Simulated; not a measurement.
# InP (P6_3mc): a series of runs

One crystal, InP, is run at these levels: PBE, LDA; tasks: band structure, Born charges, phonons.

Program: an electronic-structure code. These are calculated values, not measurements. Logs are shortened: lines on timing, memory, paths and dates and some standing lists are left out, and cuts for length are marked.

**1. The crystal as given**

The structure is hexagonal, space group P6_3mc (No. 186). Conventional cell: a = 4.168 Å, b = 4.168 Å, c = 6.840 Å, α = 90.00°, β = 90.00°, γ = 120.00°. In (site symmetry 3m) has 4 P at 2.55 to 2.56 Å as nearest neighbours. Around P (site symmetry 3m) lie 4 In at 2.55 to 2.56 Å.

Measurements of this composition are mostly on another form, of space group No. 216.

**2. Band structure, PBE**

The input, input.yaml:

```yaml
crystal:
  lattice:
    - [4.1681106533, 0.0, 0.0]
    - [-2.0840553266, 3.6096897115, 0.0]
    - [0.0, 0.0, 6.83999007]
  atoms:
    - { symbol: In, position: [0.3333333333, 0.6666666667, 0.00019625] }
    - { symbol: In, position: [0.6666666667, 0.3333333333, 0.50019625] }
    - { symbol: P, position: [0.3333333333, 0.6666666667, 0.37480475] }
    - { symbol: P, position: [0.6666666667, 0.3333333333, 0.87480475] }
hamiltonian:
  xc: pbe
  pseudopotentials: { kind: paw }
kpoints:
  mp_grid: { grid: [7, 7, 4] }
  band_path:
    path:
      - [[0.0, 0.0, 0.0], [0.5, 0.0, 0.0], [0.3333333333, 0.3333333333, 0.0], [0.0, 0.0, 0.0], [0.0, 0.0, 0.5], [0.5, 0.0, 0.5], [0.3333333333, 0.3333333333, 0.5], [0.0, 0.0, 0.5]]
      - [[0.5, 0.0, 0.5], [0.5, 0.0, 0.0]]
      - [[0.3333333333, 0.3333333333, 0.0], [0.3333333333, 0.3333333333, 0.5]]
    npoints: 14
scf:
  occupations: { method: fermi_dirac, width: 0.05 }
  n_extra_bands: 10
output:
  forces: true
  stress: true
  eigenvalues: true
  fatbands: false
  write_density: true
  write_potential: true
  elf: true
  volumetric_format: npy
```

Potentials or basis: built-in PAW.

Command:

```
$ dft run input.yaml --threads 2 --pin off --max-ram 5632MiB --backend cpu --events-out ev --progress --plain --runs-dir out
```

Log:

```text
Warning: RAYON_NUM_THREADS=2 ignored (pool sized by the plan → 2); use --threads N
scf.n_extra_bands = 10 over 18 filled bands (N_el = 36.0): the run solves 28 bands
Engine: dft, x86_64-unknown-linux-gnu
Pseudopotentials: kind: paw
Pseudopotential: In, paw, valence charge 13, recommended cutoff 420 eV (normal), In.paw
Pseudopotential: P, paw, valence charge 5, recommended cutoff 420 eV (normal), P.paw
Functional definition: PBE
  parameter kappa = 0.804
  parameter beta = 0.06672455060314922
  exchange = pbe_x(kappa = kappa, mu = beta*pi^2/3)
  correlation = pbe_c(beta = beta)
Crystal: 4 atoms, lattice volume = 102.912 Å³
Basis set: ecut = 420 eV, 1985 PW (Γ), exchange–correlation on 60×60×96 points (8 copies of the dense FFT grid, shifted against one another)
Bands: 28, of which v1, the nominal top of the filled ones, is band 18 counted from 1 (17 counted from 0)
Symmetry: 12 space group operations
Space group: P63mc (ITA 186), of the structure as read, at distance tolerance 4.7e-5 Å
k-points: 24 of 196 (time reversal used)
Non-local potential: In, projectors of the file, l = 0: 2, l = 1: 2, l = 2: 2, l = 3: 2
Non-local potential: P, projectors of the file, l = 0: 2, l = 1: 2, l = 2: 2
PAW form: soft (Blöchl's): semilocal exchange-correlation on the pseudo side does not see the compensation charge
PAW one-centre angular grid: In, 590 points (default); XC on 64 Gauss nodes
PAW one-centre angular grid: P, 110 points (default); XC on 64 Gauss nodes
Initial density: superposition of atomic densities (neutral atoms: chi_scale 0, normalization atom), corrected by the library's trained network
Initial wavefunctions: pseudopotential atomic-orbital guess
Functional: x = pbe(κ = 0.804, μ = 0.2195149727645171), c = pbe(β = 0.06672455060314922)
SCF iter   1: F=—  HF=-12707.979629 eV  |F-HF|=—  |Δ(HF+E_count)|=         —  Δρ=1.88e-3  dr2=7.53e-3  ethr=1.77e-3  ⟨swp⟩=7.5  Hψ=3941  notcnv=0  defer=14
preconditioner: auto → Resta (q_TF=auto, 2.290 Å⁻¹)  ε∞=3.0  [insulator: Δε(μ)=0.641 eV  Ē_g=15.411 eV  σ=0.050 eV  W_gap=1.00  n_scr=22 (ndim 8)  ℏωp=22.0 eV  f_vac=0.034  D(μ)=0.00/eV (n_scr^D=0)  ε∞_Penn≈3.0]
SCF iter   2: F=—  HF=-12707.974975 eV  |F-HF|=—  |Δ(HF+E_count)|=   4.65e-3  Δρ=9.51e-4  dr2=1.02e-3  ethr=2.09e-5  ⟨swp⟩=2.2  Hψ=1347  notcnv=0  defer=46
SCF iter   3: F=—  HF=-12707.974811 eV  |F-HF|=—  |Δ(HF+E_count)|=   1.65e-4  Δρ=3.42e-4  dr2=1.99e-4  ethr=2.84e-6  ⟨swp⟩=2.2  Hψ=1038  notcnv=0  defer=46
SCF iter   4: F=—  HF=-12707.974870 eV  |F-HF|=—  |Δ(HF+E_count)|=   5.93e-5  Δρ=1.17e-4  dr2=1.87e-5  ethr=5.53e-7  ⟨swp⟩=3.0  Hψ=1030  notcnv=0  defer=46
SCF iter   5: F=—  HF=-12707.974885 eV  |F-HF|=—  |Δ(HF+E_count)|=   1.49e-5  Δρ=1.60e-5  dr2=3.23e-7  ethr=5.19e-8  ⟨swp⟩=3.0  Hψ=1211  notcnv=0  defer=46
SCF iter   6: F=-12707.974886 eV  HF=-12707.974886 eV  |F-HF|=4.83e-8  |Δ(HF+E_count)|=   7.86e-7  Δρ=3.32e-6  dr2=1.58e-8  ethr=2.78e-10  ⟨swp⟩=15.6  Hψ=5215  notcnv=0
SCF 1 converged in 6 iterations: F = -12707.974886 eV  dr2 = 1.58e-8
NSCF: frozen V_eff on 129 k-points
SCF converged after 6 iterations
Free energy (F): -12707.974886 eV
Harris-Foulkes:  -12707.974886 eV  (|F-HF|=4.83e-8)
Internal energy: -12707.974869 eV  (E = F + TS)
E sigma→0 (E₀):  -12707.974877 eV
Entropy (-TS):   -0.000017 eV (-0.004 meV/atom)
Fermi energy:    7.113675 eV
--- Per-component energies (eV) ---
  E_band       = -112.302868
  E_kinetic    = 626.229014
  E_local      = -2828.017849  (includes V_loc(G=0)·N_el)
  E_nonlocal   = 802.852238
  E_hartree    = 1115.288975
  E_xc         = -552.757682
  E_vxc        = -319.155248  (∫ρ·V_xc dr)
  E_paw        = -9450.478667  (= ΣΔE_a)
  E_vpaw       = -624.792244  (= ΣTr[D̂ρ^β])
  E_aug_tail   = 0.000058  (compensation charges beyond the density's cutoff)
  E_ewald      = -2421.090957
  E_smearing   = -0.000017  (= −TS)
  E_closure    = -0.000000  (closes the sum)
  Σ components = -12707.974886   (vs F -12707.974886, Δ=0.00e0)
--- Forces (eV/Å), atoms counted from 1 ---
  atom   1  In    -0.00000000    -0.00000000     0.00089330
  atom   2  In     0.00000000     0.00000000     0.00089330
  atom   3  P      0.00000000    -0.00000000    -0.00088564
  atom   4  P     -0.00000000     0.00000000    -0.00088564
  max |Σ_I F_I| component: 1.53e-5 eV/Å
--- Stress (GPa, compression-positive) ---
        1.742948      -0.000000       0.000000
       -0.000000       1.742948       0.000000
        0.000000      -0.000000       1.739707
  P = ⅓ Tr σ = 1.7419 GPa (17.419 kbar)
--- Band table (eV; the first three rows and the last of 24) ---
  k-point 0: bands = ["-7.5362", "-7.4251", "-7.4188", "-7.4188", "-7.3978", "-7.3978", "-7.2993", "-7.2993", "-7.2676", "-7.2676", "-4.6559", "-2.9956", "1.1010", "5.7614", "5.7614", "6.6606", "6.7637", "6.7637", "7.4206", "7.9624", "10.7190", "10.7190", "11.0099", "12.2030", "12.2030", "14.3871", "14.5067", "14.5067"]
  k-point 1: bands = ["-7.5203", "-7.4418", "-7.4165", "-7.4165", "-7.4016", "-7.4016", "-7.2940", "-7.2940", "-7.2716", "-7.2716", "-4.4847", "-3.3603", "1.7737", "5.1383", "5.8858", "5.8858", "6.5883", "6.5883", "8.1219", "8.5101", "10.8747", "10.8747", "10.8836", "11.8827", "11.8827", "13.5265", "14.9863", "14.9863"]
  k-point 2: bands = ["-7.4814", "-7.4814", "-7.4097", "-7.4097", "-7.4097", "-7.4097", "-7.2821", "-7.2821", "-7.2821", "-7.2821", "-4.0041", "-4.0041", "3.3049", "3.3049", "6.2125", "6.2125", "6.2125", "6.2125", "8.5295", "8.5295", "11.3081", "11.3081", "11.3081", "11.3081", "11.9196", "11.9196", "15.6411", "15.6411"]
  k-point 23: bands = ["-7.5568", "-7.5568", "-7.3692", "-7.3692", "-7.3624", "-7.3624", "-7.2928", "-7.2928", "-7.2793", "-7.2793", "-2.5690", "-2.5690", "1.2340", "1.2340", "3.7637", "3.7637", "5.2920", "5.2920", "9.3012", "9.3012", "11.4533", "11.4533", "12.1472", "12.1472", "13.5120", "13.5120", "15.5213", "15.5213"]
```

Run time: 9.7 s. Hardware: 2 threads of Intel Xeon at 2.70GHz, shared host; peak memory 0.49 GiB.

Results:

```
Free energy             : -12707.9749 eV
Pressure                : 1.7 GPa
Band gap on the k mesh  : 0.66 eV, direct
Band gap along the path : 0.66 eV, direct
```

Levels at the corners of the path, in eV from the valence-band top:
```
point  band 16  band 17  band 18  band 19  band 20  band 21
    Γ    -0.10     0.00     0.00     0.66     1.20     3.96
    M    -2.28    -1.91    -0.98     1.86     2.51     3.67
    K    -2.49    -2.49    -2.26     2.63     4.23     4.23
    Γ    -0.10     0.00     0.00     0.66     1.20     3.96
    A    -0.55    -0.55    -0.55     1.77     1.77     4.54
    L    -1.77    -1.72    -1.72     1.77     1.77     3.31
    H    -3.17    -1.42    -1.42     2.52     2.52     4.67
    A    -0.55    -0.55    -0.55     1.77     1.77     4.54
    L    -1.77    -1.72    -1.72     1.77     1.77     3.31
    M    -2.28    -1.91    -0.98     1.86     2.51     3.67
    K    -2.49    -2.49    -2.26     2.63     4.23     4.23
    H    -3.17    -1.42    -1.42     2.52     2.52     4.67
```

Caveat: spin-orbit coupling is left out, which moves the levels of the heavy elements.

**3. Born charges, LDA**

The input, input.yaml:

```yaml
crystal:
  lattice:
    - [4.1681106533, 0.0, 0.0]
    - [-2.0840553266, 3.6096897115, 0.0]
    - [0.0, 0.0, 6.83999007]
  atoms:
    - { symbol: In, position: [0.3333333333, 0.6666666667, 0.00019625] }
    - { symbol: In, position: [0.6666666667, 0.3333333333, 0.50019625] }
    - { symbol: P, position: [0.3333333333, 0.6666666667, 0.37480475] }
    - { symbol: P, position: [0.6666666667, 0.3333333333, 0.87480475] }
hamiltonian:
  xc: lda
  pseudopotentials: { kind: paw }
kpoints:
  mp_grid: { grid: [7, 7, 4] }
scf:
  occupations: { method: fixed }
output:
  eigenvalues: true
dielectric:
  method: response
```

Potentials or basis: built-in PAW.

Command:

```
$ dft run input.yaml --threads 2 --pin off --max-ram 5632MiB --backend cpu --events-out ev --progress --plain --runs-dir out
```

Log:

```text
Warning: RAYON_NUM_THREADS=2 ignored (pool sized by the plan → 2); use --threads N
[... 4 set-up lines as earlier in the session ...]
Functional definition: SPW92
  exchange = slater_x
  correlation = pw_c
Crystal: 4 atoms, lattice volume = 102.912 Å³
Basis set: ecut = 420 eV, 1985 PW (Γ), exchange–correlation on 60×60×96 points (8 copies of the dense FFT grid, shifted against one another)
Bands: 22, of which v1, the nominal top of the filled ones, is band 18 counted from 1 (17 counted from 0)
[... 1 set-up line as earlier in the session ...]
k-points: 60 of 196 (irreducible under 2 space group operations, time reversal used)
[... 3 set-up lines as earlier in the session ...]
PAW frozen core: In, regenerated for the run's functional, and the local potential with it (the file was generated under x = pbe(κ = 0.804, μ = 0.2195149727645171), c = pbe(β = 0.06672455060314922))
PAW frozen core: P, regenerated for the run's functional, and the local potential with it (the file was generated under x = pbe(κ = 0.804, μ = 0.2195149727645171), c = pbe(β = 0.06672455060314922))
[... 2 set-up lines as earlier in the session ...]
[... 52 lines left out ...]
  Σ components = -12367.043589   (vs F -12367.043589, Δ=0.00e0)
--- Band table (eV; the first three rows and the last of 60) ---
  k-point 0: bands = ["-7.7775", "-7.6655", "-7.6587", "-7.6587", "-7.6375", "-7.6375", "-7.5368", "-7.5368", "-7.5044", "-7.5044", "-4.9504", "-3.2628", "0.7369", "5.4880", "5.4880", "6.4018", "6.5108", "6.5108", "6.9309", "7.5151", "10.3284", "10.3284"]
  k-point 1: bands = ["-7.7614", "-7.6823", "-7.6564", "-7.6564", "-7.6413", "-7.6413", "-7.5313", "-7.5313", "-7.5085", "-7.5085", "-4.7777", "-3.6373", "1.4197", "4.8023", "5.6142", "5.6142", "6.3304", "6.3304", "7.6747", "8.0802", "10.4860", "10.4910"]
  k-point 2: bands = ["-7.7222", "-7.7222", "-7.6496", "-7.6496", "-7.6496", "-7.6496", "-7.5192", "-7.5192", "-7.5192", "-7.5192", "-4.2920", "-4.2920", "2.9622", "2.9622", "5.9463", "5.9463", "5.9463", "5.9463", "8.0847", "8.0847", "10.9361", "10.9361"]
  k-point 59: bands = ["-7.8095", "-7.7708", "-7.6266", "-7.6220", "-7.5983", "-7.5935", "-7.5427", "-7.5324", "-7.5159", "-7.5014", "-3.5754", "-2.7889", "0.9325", "1.9203", "3.5114", "3.9595", "4.8325", "5.2817", "8.6684", "9.5031", "10.2816", "10.7599"]
--- Dielectric response (ions clamped): 3 representative field directions + reference, inside a basis on a mesh of 1568 k-points (Σ response iterations 12) ---
  ε∞ (high-frequency dielectric tensor):
       11.684361    -0.000000    -0.000000
       -0.000000    11.684361    -0.000000
        0.000000    -0.000000    12.052400
  Born effective charges Z* (e; rows j = field, columns β = displacement):
    site 0:
         2.36749   -0.00000   -0.00000
        -0.00000    2.36749    0.00000
         0.00000    0.00000    2.60391
    site 1:
         2.36749   -0.00000   -0.00000
        -0.00000    2.36749   -0.00000
        -0.00000    0.00000    2.60391
    site 2:
        -2.36749    0.00000    0.00000
         0.00000   -2.36749    0.00000
        -0.00000    0.00000   -2.60391
    site 3:
        -2.36749    0.00000   -0.00000
         0.00000   -2.36749    0.00000
         0.00000   -0.00000   -2.60391
  Z* charge neutrality: 1.092e-1 e pre-enforcement
  solved inside a basis spanned on kpoints, on 14×14×8 k-points transformed towards the longest dipole, which do not settle them: ε∞ is read to err by 4.4e-1, Z* by 3.2e-1 e (field_mesh: kpoints solves on kpoints); Z* is corrected for what the basis lacks
```

It took 1.7 min on 2 threads of Intel Xeon at 2.70GHz, shared host; peak memory 1.5 GiB.

What came out:

```
Free energy            : -12367.0436 eV
Band gap on the k mesh : 0.42 eV, direct
```

Levels at points of the mesh, in eV from the valence-band top:
```csv
k point,band 14,band 15,band 16,band 17,band 18,band 19,band 20,band 21,band 22
"(0.00, 0.00, 0.00)",-1.02,-1.02,-0.11,0.00,0.00,0.42,1.00,3.82,3.82
"(0.00, 0.00, -0.50)",-3.55,-0.56,-0.56,-0.56,-0.56,1.57,1.57,4.43,4.43
```

Caveat: odd divisions of the mesh miss points on the zone boundary, where band edges often lie, so the gap on the mesh can be too wide; spin-orbit coupling is left out, which moves the levels of the heavy elements; the PAW data sets come from PBE, with cores solved anew for the run's functional, which leaves a small shift of forces and pressure. A hybrid or GW would open this gap; LDA tends to underestimate it.

**4. Phonons, PBE**

input.yaml: that of step 3 with these lines changed.

```diff
@@ -11,11 +11,11 @@
 hamiltonian:
-  xc: lda
+  xc: pbe
   pseudopotentials: { kind: paw }
 kpoints:
-  mp_grid: { grid: [7, 7, 4] }
+  mp_grid: { grid: [5, 5, 3] }
 scf:
   occupations: { method: fixed }
-output:
-  eigenvalues: true
-dielectric:
-  method: response
+phonons:
+  method: dfpt
+  dielectric: true
+  rigid_motions: translations
```

Potentials or basis: built-in PAW.

Command:

```
$ dft run input.yaml --threads 2 --pin off --max-ram 5632MiB --backend cpu --events-out ev --progress --plain --runs-dir out
```

Log:

```text
Warning: RAYON_NUM_THREADS=2 ignored (pool sized by the plan → 2); use --threads N
[... 9 set-up lines as earlier in the session ...]
Crystal: 4 atoms, lattice volume = 102.912 Å³
Basis set: ecut = 420 eV, 1985 PW (Γ), exchange–correlation on 60×60×96 points (8 copies of the dense FFT grid, shifted against one another)
Bands: 22, of which v1, the nominal top of the filled ones, is band 18 counted from 1 (17 counted from 0)
[... 1 set-up line as earlier in the session ...]
k-points: 24 of 75 (irreducible under 2 space group operations, time reversal used)
[... 8 set-up lines as earlier in the session ...]
SCF iter   1: F=—  HF=-12707.943688 eV  |F-HF|=—  |Δ(HF+E_count)|=         —  Δρ=1.54e-3  dr2=4.66e-3  ethr=1.77e-3  ⟨swp⟩=5.3  Hψ=2367  notcnv=0  defer=44
preconditioner: auto → Resta (q_TF=auto, 2.290 Å⁻¹)  ε∞=3.8  [insulator: Δε(μ)=0.642 eV  Ē_g=13.231 eV  n_scr=22 (ndim 8)  ℏωp=22.0 eV  f_vac=0.034  ε∞_Penn≈3.8]
SCF iter   2: F=—  HF=-12707.938614 eV  |F-HF|=—  |Δ(HF+E_count)|=   5.07e-3  Δρ=7.83e-4  dr2=7.14e-4  ethr=1.30e-5  ⟨swp⟩=2.8  Hψ=1265  notcnv=0  defer=48
SCF iter   3: F=—  HF=-12707.938502 eV  |F-HF|=—  |Δ(HF+E_count)|=   1.12e-4  Δρ=2.76e-4  dr2=1.33e-4  ethr=1.98e-6  ⟨swp⟩=2.8  Hψ=993  notcnv=0  defer=48
SCF iter   4: F=—  HF=-12707.938540 eV  |F-HF|=—  |Δ(HF+E_count)|=   3.85e-5  Δρ=1.02e-4  dr2=1.37e-5  ethr=3.70e-7  ⟨swp⟩=2.4  Hψ=824  notcnv=0  defer=46
[... 84 lines left out ...]
         0.00000   -2.42139   -0.00000
         0.00000   -0.00000   -2.63490
  Z* charge neutrality: 4.479e-2 e pre-enforcement
  solved inside a basis spanned on kpoints, on 14×14×8 k-points transformed towards the longest dipole, which do not settle them: ε∞ is read to err by 3.6e-1, Z* by 3.1e-1 e (field_mesh: kpoints solves on kpoints); Z* is corrected for what the basis lacks
  optical modes at Γ without the LO–TO term, one row a degenerate level:
      ω (cm⁻¹)  modes    IR ((D/Å)²/amu)
         49.26      2             0.0000
        160.84      1             0.0000
        292.50      1            13.1326
        296.10      2             0.0000
        297.87      2            22.1810
        325.19      1             0.0000
  optical modes at Γ + LO–TO along q̂ = [1.0000, 0.0000, 0.0000]:
      ω (cm⁻¹)  modes    IR ((D/Å)²/amu)
         49.26      2             0.0000
        160.84      1             0.0000
        292.50      1            13.1326
        296.10      2             0.0000
        297.87      1            11.0905
        325.19      1             0.0000
        332.26      1            11.0905
  optical modes at Γ + LO–TO along q̂ = [0.0000, 1.0000, 0.0000]:
      ω (cm⁻¹)  modes    IR ((D/Å)²/amu)
         49.26      2             0.0000
        160.84      1             0.0000
        292.50      1            13.1326
        296.10      2             0.0000
        297.87      1            11.0905
        325.19      1             0.0000
        332.26      1            11.0905
  optical modes at Γ + LO–TO along q̂ = [0.0000, 0.0000, 1.0000]:
      ω (cm⁻¹)  modes    IR ((D/Å)²/amu)
         49.26      2             0.0000
        160.84      1             0.0000
        296.10      2             0.0000
        297.87      2            22.1810
        325.19      1             0.0000
        332.37      1            13.1326
```

Wall time 94 s (2 threads of Intel Xeon at 2.70GHz, shared host); peak memory 1.6 GiB.

Results:

```yaml
Free_energy: -12707.9386 eV
Band_gap_on_the_k_mesh: 0.65 eV, direct
Highest_phonon_frequency_at_Γ_LO-TO_splitting_left_out: 325 cm⁻¹
```

Levels at points of the mesh, in eV from the valence-band top:
| k point | band 16 | band 17 | band 18 | band 19 | band 20 | band 21 |
| --- | --- | --- | --- | --- | --- | --- |
| (0.00, 0.00, 0.00) | -0.10 | 0.00 | 0.00 | 0.65 | 1.19 | 3.95 |

Phonon frequencies in cm⁻¹ (negative: imaginary):
| q point | frequencies |
| --- | --- |
| (0.000, 0.000, 0.000) | 0 0 0 49 49 161 292 296 296 298 298 325 |

Caveat: odd divisions of the mesh miss points on the zone boundary, where band edges often lie, so the gap on the mesh can be too wide; spin-orbit coupling is left out, which moves the levels of the heavy elements.

**5. Overview**

```tsv
task	level	k mesh	smearing	points for each segment of the path	gap on the mesh (eV)
band structure	PBE	7 × 7 × 4	fermi-dirac 0.05 eV	14	0.66
Born charges	LDA	7 × 7 × 4	fixed	-	0.42
phonons	PBE	5 × 5 × 3	fixed	-	0.65
```

Alike in all rows: potentials or basis built-in PAW; no spin polarisation; cell as given; cutoff (eV) 420.


Caveats: spin-orbit coupling is left out, which moves the levels of the heavy elements; odd divisions of the mesh miss points on the zone boundary, where band edges often lie, so the gap on the mesh can be too wide (some runs); the PAW data sets come from PBE, with cores solved anew for the run's functional, which leaves a small shift of forces and pressure (some runs).

Absolute energies hang on the potentials; compare differences alone.
